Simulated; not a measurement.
# C₅H₂F₆O₃Zn: a spread of methods and bases

Aim: run C₅H₂F₆O₃Zn under a spread of inputs, and see what each costs and gives.

Program: an electronic-structure code, Gaussian basis. Level of theory: the settings change from run to run. These are calculated values, not measurements.

## 1. The molecule

An earlier PBE0-D4 in a triple-zeta def2 set relaxation fixed the geometry.

SMILES `[OH][Zn-]1[O]C(C(F)(F)F)=CC(C(F)(F)F)=[O+]1`, 17 atoms, charge 0, spin multiplicity 1.

Atoms are counted from 1 here; the program's logs count them from 0.

Bond lengths: O1–Zn2 1.785 Å, O1–H16 0.959 Å, Zn2–O3 1.936 Å, Zn2–O15 1.972 Å, O3–C4 1.258 Å, C4–C5 1.538 Å, C4–C9 1.387 Å, C5–F6 1.330 Å, C5–F7 1.332 Å, C5–F8 1.330 Å, C9–C10 1.395 Å, C9–H17 1.079 Å, C10–C11 1.543 Å, C10–O15 1.251 Å, C11–F12 1.336 Å, C11–F13 1.320 Å, C11–F14 1.336 Å. Angles: Zn2–O1–H16 113.8°, O1–Zn2–O3 133.4°, O1–Zn2–O15 133.5°, O3–Zn2–O15 93.1°, Zn2–O3–C4 124.7°, O3–C4–C5 113.0°, O3–C4–C9 128.1°, C5–C4–C9 118.9°, C4–C5–F6 109.8°, C4–C5–F7 112.4°, C4–C5–F8 109.8°, F6–C5–F7 108.1°, F6–C5–F8 108.4°, F7–C5–F8 108.1°, C4–C9–C10 122.2°, C4–C9–H17 119.1°, C10–C9–H17 118.7°, C9–C10–C11 116.2° and more.

## 2. wPBEh/STO-3G

This run has relativity set to none.

Contents of in.yaml:

```yaml
crystal:
  periodic: [false, false, false]
  atoms:
    - {symbol: O, position_ang: [-2.213081, -1.575763, 3.161475]}
    - {symbol: Zn, position_ang: [-1.276795, -0.890106, 1.804639]}
    - {symbol: O, position_ang: [-1.589892, 0.572800, 0.576533]}
    - {symbol: C, position_ang: [-0.799041, 0.921026, -0.337449]}
    - {symbol: C, position_ang: [-1.315346, 2.116738, -1.155089]}
    - {symbol: F, position_ang: [-2.476831, 1.805883, -1.724447]}
    - {symbol: F, position_ang: [-0.466739, 2.478954, -2.116182]}
    - {symbol: F, position_ang: [-1.505319, 3.162504, -0.355276]}
    - {symbol: C, position_ang: [0.428169, 0.365093, -0.666252]}
    - {symbol: C, position_ang: [0.961344, -0.721479, 0.026862]}
    - {symbol: C, position_ang: [2.333335, -1.233184, -0.458493]}
    - {symbol: F, position_ang: [2.246578, -1.638958, -1.728291]}
    - {symbol: F, position_ang: [2.765275, -2.241314, 0.276065]}
    - {symbol: F, position_ang: [3.236231, -0.250364, -0.404553]}
    - {symbol: O, position_ang: [0.465183, -1.338268, 0.995125]}
    - {symbol: H, position_ang: [-1.784453, -2.318366, 3.590705]}
    - {symbol: H, position_ang: [0.991401, 0.784804, -1.485382]}
basis:
  gaussian: {orbitals: STO-3G}
hamiltonian: {xc: {name: wPBEh}, pseudopotentials: {relativity: none}}
output: {forces: true}
```

Run with:

```bash
$ dft run in.yaml --threads 11 --pin off --events-out ev --progress --plain --max-ram 110592MiB --backend cpu
```

The program printed (excerpt; [...] marks lines left out):

```text
Functional definition: wPBEh
  name "wPBEh"
  cite "Heyd, Scuseria & Ernzerhof, J. Chem. Phys. 118, 8207 (2003) doi:10.1063/1.1564060"
  cite "Krukau, Vydrov, Izmaylov & Scuseria, J. Chem. Phys. 125, 224106 (2006) doi:10.1063/1.2404663"
  cite "Heyd & Scuseria, J. Chem. Phys. 120, 7274 (2004) doi:10.1063/1.1668634"
  cite "Ernzerhof & Perdew, J. Chem. Phys. 109, 3313 (1998) doi:10.1063/1.476928"
  cite "Perdew, Burke & Ernzerhof, Phys. Rev. Lett. 77, 3865 (1996) doi:10.1103/PhysRevLett.77.3865"
  parent pbe
[...]
1240 factors; integrals over basis functions are off by at most 4.4e-4 eV
124 factors; integrals over basis functions are off by at most 2.0e-7 eV
[...]
mean field -75100.14307085 eV, -2759.8793531484 hartree, gradient 1.7e-5 eV, S^2 0.000000; 2 other end points of the search recorded, 0 dependent functions left out
[...]
reference -75100.14309453 eV, -2759.8793540188 hartree; 70, 70 occupied and 20, 20 virtual orbitals, 1240 factors
Total energy: -75100.14309453 eV, -2759.8793540188 hartree
Atom 0 at    -2.213081    -1.575763     3.161475 Å, force     1.477770     5.425935    -6.459891 eV/Å
Atom 1 at    -1.276795    -0.890106     1.804639 Å, force    -2.714037    -1.321196     3.270722 eV/Å
Atom 2 at    -1.589892     0.572800     0.576533 Å, force    -2.641355    -3.588222     5.457764 eV/Å
Atom 3 at    -0.799041     0.921026    -0.337449 Å, force     3.088165     0.286397    -2.492865 eV/Å
Atom 4 at    -1.315346     2.116738    -1.155089 Å, force     0.930484    -1.170414     0.492554 eV/Å
Atom 5 at    -2.476831     1.805883    -1.724447 Å, force    -3.742229    -1.099064    -1.742648 eV/Å
Atom 6 at    -0.466739     2.478954    -2.116182 Å, force     2.676348     0.897525    -2.788920 eV/Å
Atom 7 at    -1.505319     3.162504    -0.355276 Å, force    -0.609807     3.279026     2.677183 eV/Å
Atom 8 at     0.428169     0.365093    -0.666252 Å, force     0.241173     0.169839    -0.344882 eV/Å
Atom 9 at     0.961344    -0.721479     0.026862 Å, force     0.801262     2.385918    -2.920576 eV/Å
Atom 10 at     2.333335    -1.233184    -0.458493 Å, force    -1.411420     0.986433     0.037131 eV/Å
Atom 11 at     2.246578    -1.638958    -1.728291 Å, force    -0.360523    -1.190027    -3.798040 eV/Å
Atom 12 at     2.765275    -2.241314     0.276065 Å, force     1.261423    -3.473450     2.695922 eV/Å
Atom 13 at     3.236231    -0.250364    -0.404553 Å, force     2.618461     3.003298     0.198040 eV/Å
Atom 14 at     0.465183    -1.338268     0.995125 Å, force    -3.776146    -2.100038     4.797885 eV/Å
Atom 15 at    -1.784453    -2.318366     3.590705 Å, force     1.968819    -2.741808     1.306385 eV/Å
Atom 16 at     0.991401     0.784804    -1.485382 Å, force     0.191612     0.249848    -0.385763 eV/Å
Dipole moment:     0.059072    -0.233373     0.190841 e Å
```

It took 4.1 s on 11 threads of AMD EPYC 7R13, shared host; peak memory 0.41 GiB.

Largest force 8.565 eV/Å, dipole 1.48 D.

## 3. r2SCAN/cc-pVTZ

Options: D3(BJ) with three-body dispersion.

in.yaml, as its differences from that of step 2:

```diff
@@ -21,4 +21,4 @@
 basis:
-  gaussian: {orbitals: STO-3G}
-hamiltonian: {xc: {name: wPBEh}, pseudopotentials: {relativity: none}}
+  gaussian: {orbitals: cc-pVTZ}
+hamiltonian: {xc: {name: r2SCAN}, dispersion: d3bjatm}
 output: {forces: true}
```

Run with:

```bash
$ dft run in.yaml --threads 11 --pin off --events-out ev --progress --plain --max-ram 110592MiB --backend cuda --devices 0, --max-vram 75GiB
```

The program printed (excerpt; [...] marks lines left out):

```text
Functional definition: r2SCAN
  name "r2SCAN"
  cite "Furness, Kaplan, Ning, Perdew & Sun, J. Phys. Chem. Lett. 11, 8208 (2020) doi:10.1021/acs.jpclett.0c02405"
  cite "Furness, Kaplan, Ning, Perdew & Sun, J. Phys. Chem. Lett. 11, 9248 (2020) doi:10.1021/acs.jpclett.0c03077"
  parent r2scan
[...]
2827 factors; their error is unknown
[...]
mean field -76080.68568081 eV, -2795.9136294288 hartree, gradient 3.5e-5 eV, S^2 0.000000; 0 other end points of the search recorded, 0 dependent functions left out
[...]
reference -76080.68569737 eV, -2795.9136300376 hartree; 70, 70 occupied and 446, 446 virtual orbitals, 2827 factors
Total energy: -76080.82209306 eV, -2795.9186424866 hartree
Atom 0 at    -2.213081    -1.575763     3.161475 Å, force    -0.004093     0.177311    -0.173531 eV/Å
Atom 1 at    -1.276795    -0.890106     1.804639 Å, force     0.014497    -0.029591     0.018709 eV/Å
[...]
Atom 7 at    -1.505319     3.162504    -0.355276 Å, force    -0.071991     0.309399     0.244586 eV/Å
Atom 8 at     0.428169     0.365093    -0.666252 Å, force     0.086046     0.024769    -0.089388 eV/Å
Atom 9 at     0.961344    -0.721479     0.026862 Å, force     0.230670     0.184525    -0.337955 eV/Å
Atom 10 at     2.333335    -1.233184    -0.458493 Å, force    -0.313603     0.099380     0.131142 eV/Å
Atom 11 at     2.246578    -1.638958    -1.728291 Å, force    -0.020325    -0.115844    -0.400201 eV/Å
Atom 12 at     2.765275    -2.241314     0.276065 Å, force     0.125416    -0.303755     0.225368 eV/Å
Atom 13 at     3.236231    -0.250364    -0.404553 Å, force     0.281028     0.307243     0.001867 eV/Å
Atom 14 at     0.465183    -1.338268     0.995125 Å, force    -0.305610    -0.279923     0.492452 eV/Å
Atom 15 at    -1.784453    -2.318366     3.590705 Å, force     0.076317    -0.071834     0.016362 eV/Å
Atom 16 at     0.991401     0.784804    -1.485382 Å, force     0.000665    -0.011672     0.009629 eV/Å
Dipole moment:     0.333792    -0.095182    -0.142745 e Å
```

Wall time 3.2 s (1 × H100 with 11 threads of AMD EPYC 7R13, shared host); peak host memory 1.1 GiB.

Largest force 0.650 eV/Å, dipole 1.80 D.

## 4. B97M-V/aug-cc-pVDZ

Options: multiplicity 3, restricted open-shell orbitals.

in.yaml, as its differences from that of step 3:

```diff
@@ -21,4 +21,5 @@
 basis:
-  gaussian: {orbitals: cc-pVTZ}
-hamiltonian: {xc: {name: r2SCAN}, dispersion: d3bjatm}
+  gaussian: {orbitals: aug-cc-pVDZ}
+magnetization: {spin_polarized: false, initial_magnetization: 2}
+hamiltonian: {xc: {name: B97M-V}}
 output: {forces: true}
```

Launched as before.

The program printed (excerpt; [...] marks lines left out):

```text
Functional definition: B97M-V
  name "B97M-V"
  cite "Mardirossian & Head-Gordon, J. Chem. Phys. 142, 074111 (2015) doi:10.1063/1.4907719"
  cite "Becke, J. Chem. Phys. 107, 8554 (1997) doi:10.1063/1.475007"
  cite "Vydrov & Van Voorhis, J. Chem. Phys. 133, 244103 (2010) doi:10.1063/1.3521275"
  # Of w^i u^j: cxij and so on, Table III.
[...]
  gx(w, u) = cx00 + cx01*u + cx02*u^2 + (cx10 + cx11*u)*w
  gss(w, u) = css00 + css02*u^2 + css10*w + (css32*w^3 + css42*w^4)*u^2
  gos(w, u) = cos00 + cos01*u + cos03*u^3 + cos10*w + cos32*w^3*u^2
[...]
      + integral(e_c_pw_mod_opposite_spin*gos(b97_w_opposite, b97_u_opposite)) + vv10(b, c)
3464 factors; their error is unknown
[...]
mean field -76066.46680341 eV, -2795.3910953222 hartree, gradient 5.3e-6 eV, S^2 2.000000; 6 other end points of the search recorded, 0 dependent functions left out
[...]
Atom 7 at    -1.505319     3.162504    -0.355276 Å, force    -0.294306     0.735545     0.299689 eV/Å
Atom 8 at     0.428169     0.365093    -0.666252 Å, force     0.466087    -0.232488    -0.107902 eV/Å
Atom 9 at     0.961344    -0.721479     0.026862 Å, force     3.183098    -0.486254    -1.767791 eV/Å
Atom 10 at     2.333335    -1.233184    -0.458493 Å, force    -1.849435     0.551553     0.802470 eV/Å
Atom 11 at     2.246578    -1.638958    -1.728291 Å, force     0.249754    -0.219708    -0.891196 eV/Å
Atom 12 at     2.765275    -2.241314     0.276065 Å, force     0.260322    -0.476911     0.300233 eV/Å
Atom 13 at     3.236231    -0.250364    -0.404553 Å, force     0.754401     0.522831    -0.188984 eV/Å
Atom 14 at     0.465183    -1.338268     0.995125 Å, force    -1.535336    -1.108114     2.193140 eV/Å
Atom 15 at    -1.784453    -2.318366     3.590705 Å, force     0.054259    -0.049668     0.010355 eV/Å
Atom 16 at     0.991401     0.784804    -1.485382 Å, force     0.069771     0.069276    -0.120200 eV/Å
Dipole moment:     0.214660    -0.142704    -0.009036 e Å
```

It took 15 s on 1 × H100 with 11 threads of AMD EPYC 7R13, shared host; peak host memory 1.6 GiB.

Largest force 3.748 eV/Å, dipole 1.24 D.

## 5. r2SCAN0/def2-SVPD

Options: atoms shaken by 0.15 Å, D3(BJ) with three-body dispersion.

Contents of in.yaml:

```yaml
crystal:
  periodic: [false, false, false]
  atoms:
    - {symbol: O, position_ang: [-2.131375, -1.706036, 2.852527]}
    - {symbol: Zn, position_ang: [-1.447379, -0.919319, 1.798454]}
    - {symbol: O, position_ang: [-1.577517, 0.348892, 0.510952]}
    - {symbol: C, position_ang: [-0.536915, 1.031129, -0.266848]}
    - {symbol: C, position_ang: [-1.541012, 1.994987, -1.323399]}
    - {symbol: F, position_ang: [-2.331019, 2.014127, -1.480090]}
    - {symbol: F, position_ang: [-0.438909, 2.661854, -2.265780]}
    - {symbol: F, position_ang: [-1.600397, 3.063106, -0.380357]}
    - {symbol: C, position_ang: [0.373864, 0.504172, -0.642030]}
    - {symbol: C, position_ang: [0.911609, -0.928751, -0.009430]}
    - {symbol: C, position_ang: [2.284689, -0.976998, -0.341986]}
    - {symbol: F, position_ang: [2.292719, -1.341788, -2.009217]}
    - {symbol: F, position_ang: [2.758092, -1.866664, 0.269107]}
    - {symbol: F, position_ang: [3.328949, -0.128886, -0.587592]}
    - {symbol: O, position_ang: [0.784077, -1.388390, 1.127900]}
    - {symbol: H, position_ang: [-1.977460, -2.444500, 3.187799]}
    - {symbol: H, position_ang: [0.926622, 0.888544, -1.517626]}
basis:
  gaussian: {orbitals: def2-SVPD}
hamiltonian: {xc: {name: r2SCAN0}, dispersion: d3bjatm}
```

The command is unchanged.

The program printed (excerpt; [...] marks lines left out):

```text
Functional definition: r2SCAN0
  name "r2SCAN0"
  cite "Bursch, Neugebauer, Ehlert & Grimme, J. Chem. Phys. 156, 134105 (2022) doi:10.1063/5.0086040"
  cite "Furness, Kaplan, Ning, Perdew & Sun, J. Phys. Chem. Lett. 11, 8208 (2020) doi:10.1021/acs.jpclett.0c02405"
  cite "Furness, Kaplan, Ning, Perdew & Sun, J. Phys. Chem. Lett. 11, 9248 (2020) doi:10.1021/acs.jpclett.0c03077"
  parent r2scan
[...]
3069 factors; their error is unknown
[...]
mean field -76003.24562550 eV, -2793.0677598868 hartree, gradient 8.3e-5 eV, S^2 0.000000; 0 other end points of the search recorded, 0 dependent functions left out
reference -76003.24564619 eV, -2793.0677606472 hartree; 70, 70 occupied and 287, 287 virtual orbitals, 3069 factors
Total energy: -76003.40502344 eV, -2793.0736176532 hartree
```

Run time: 2.3 s. Hardware: 1 × H100 with 11 threads of AMD EPYC 7R13, shared host; peak host memory 0.97 GiB.

(Continued in part 2 of 2.)
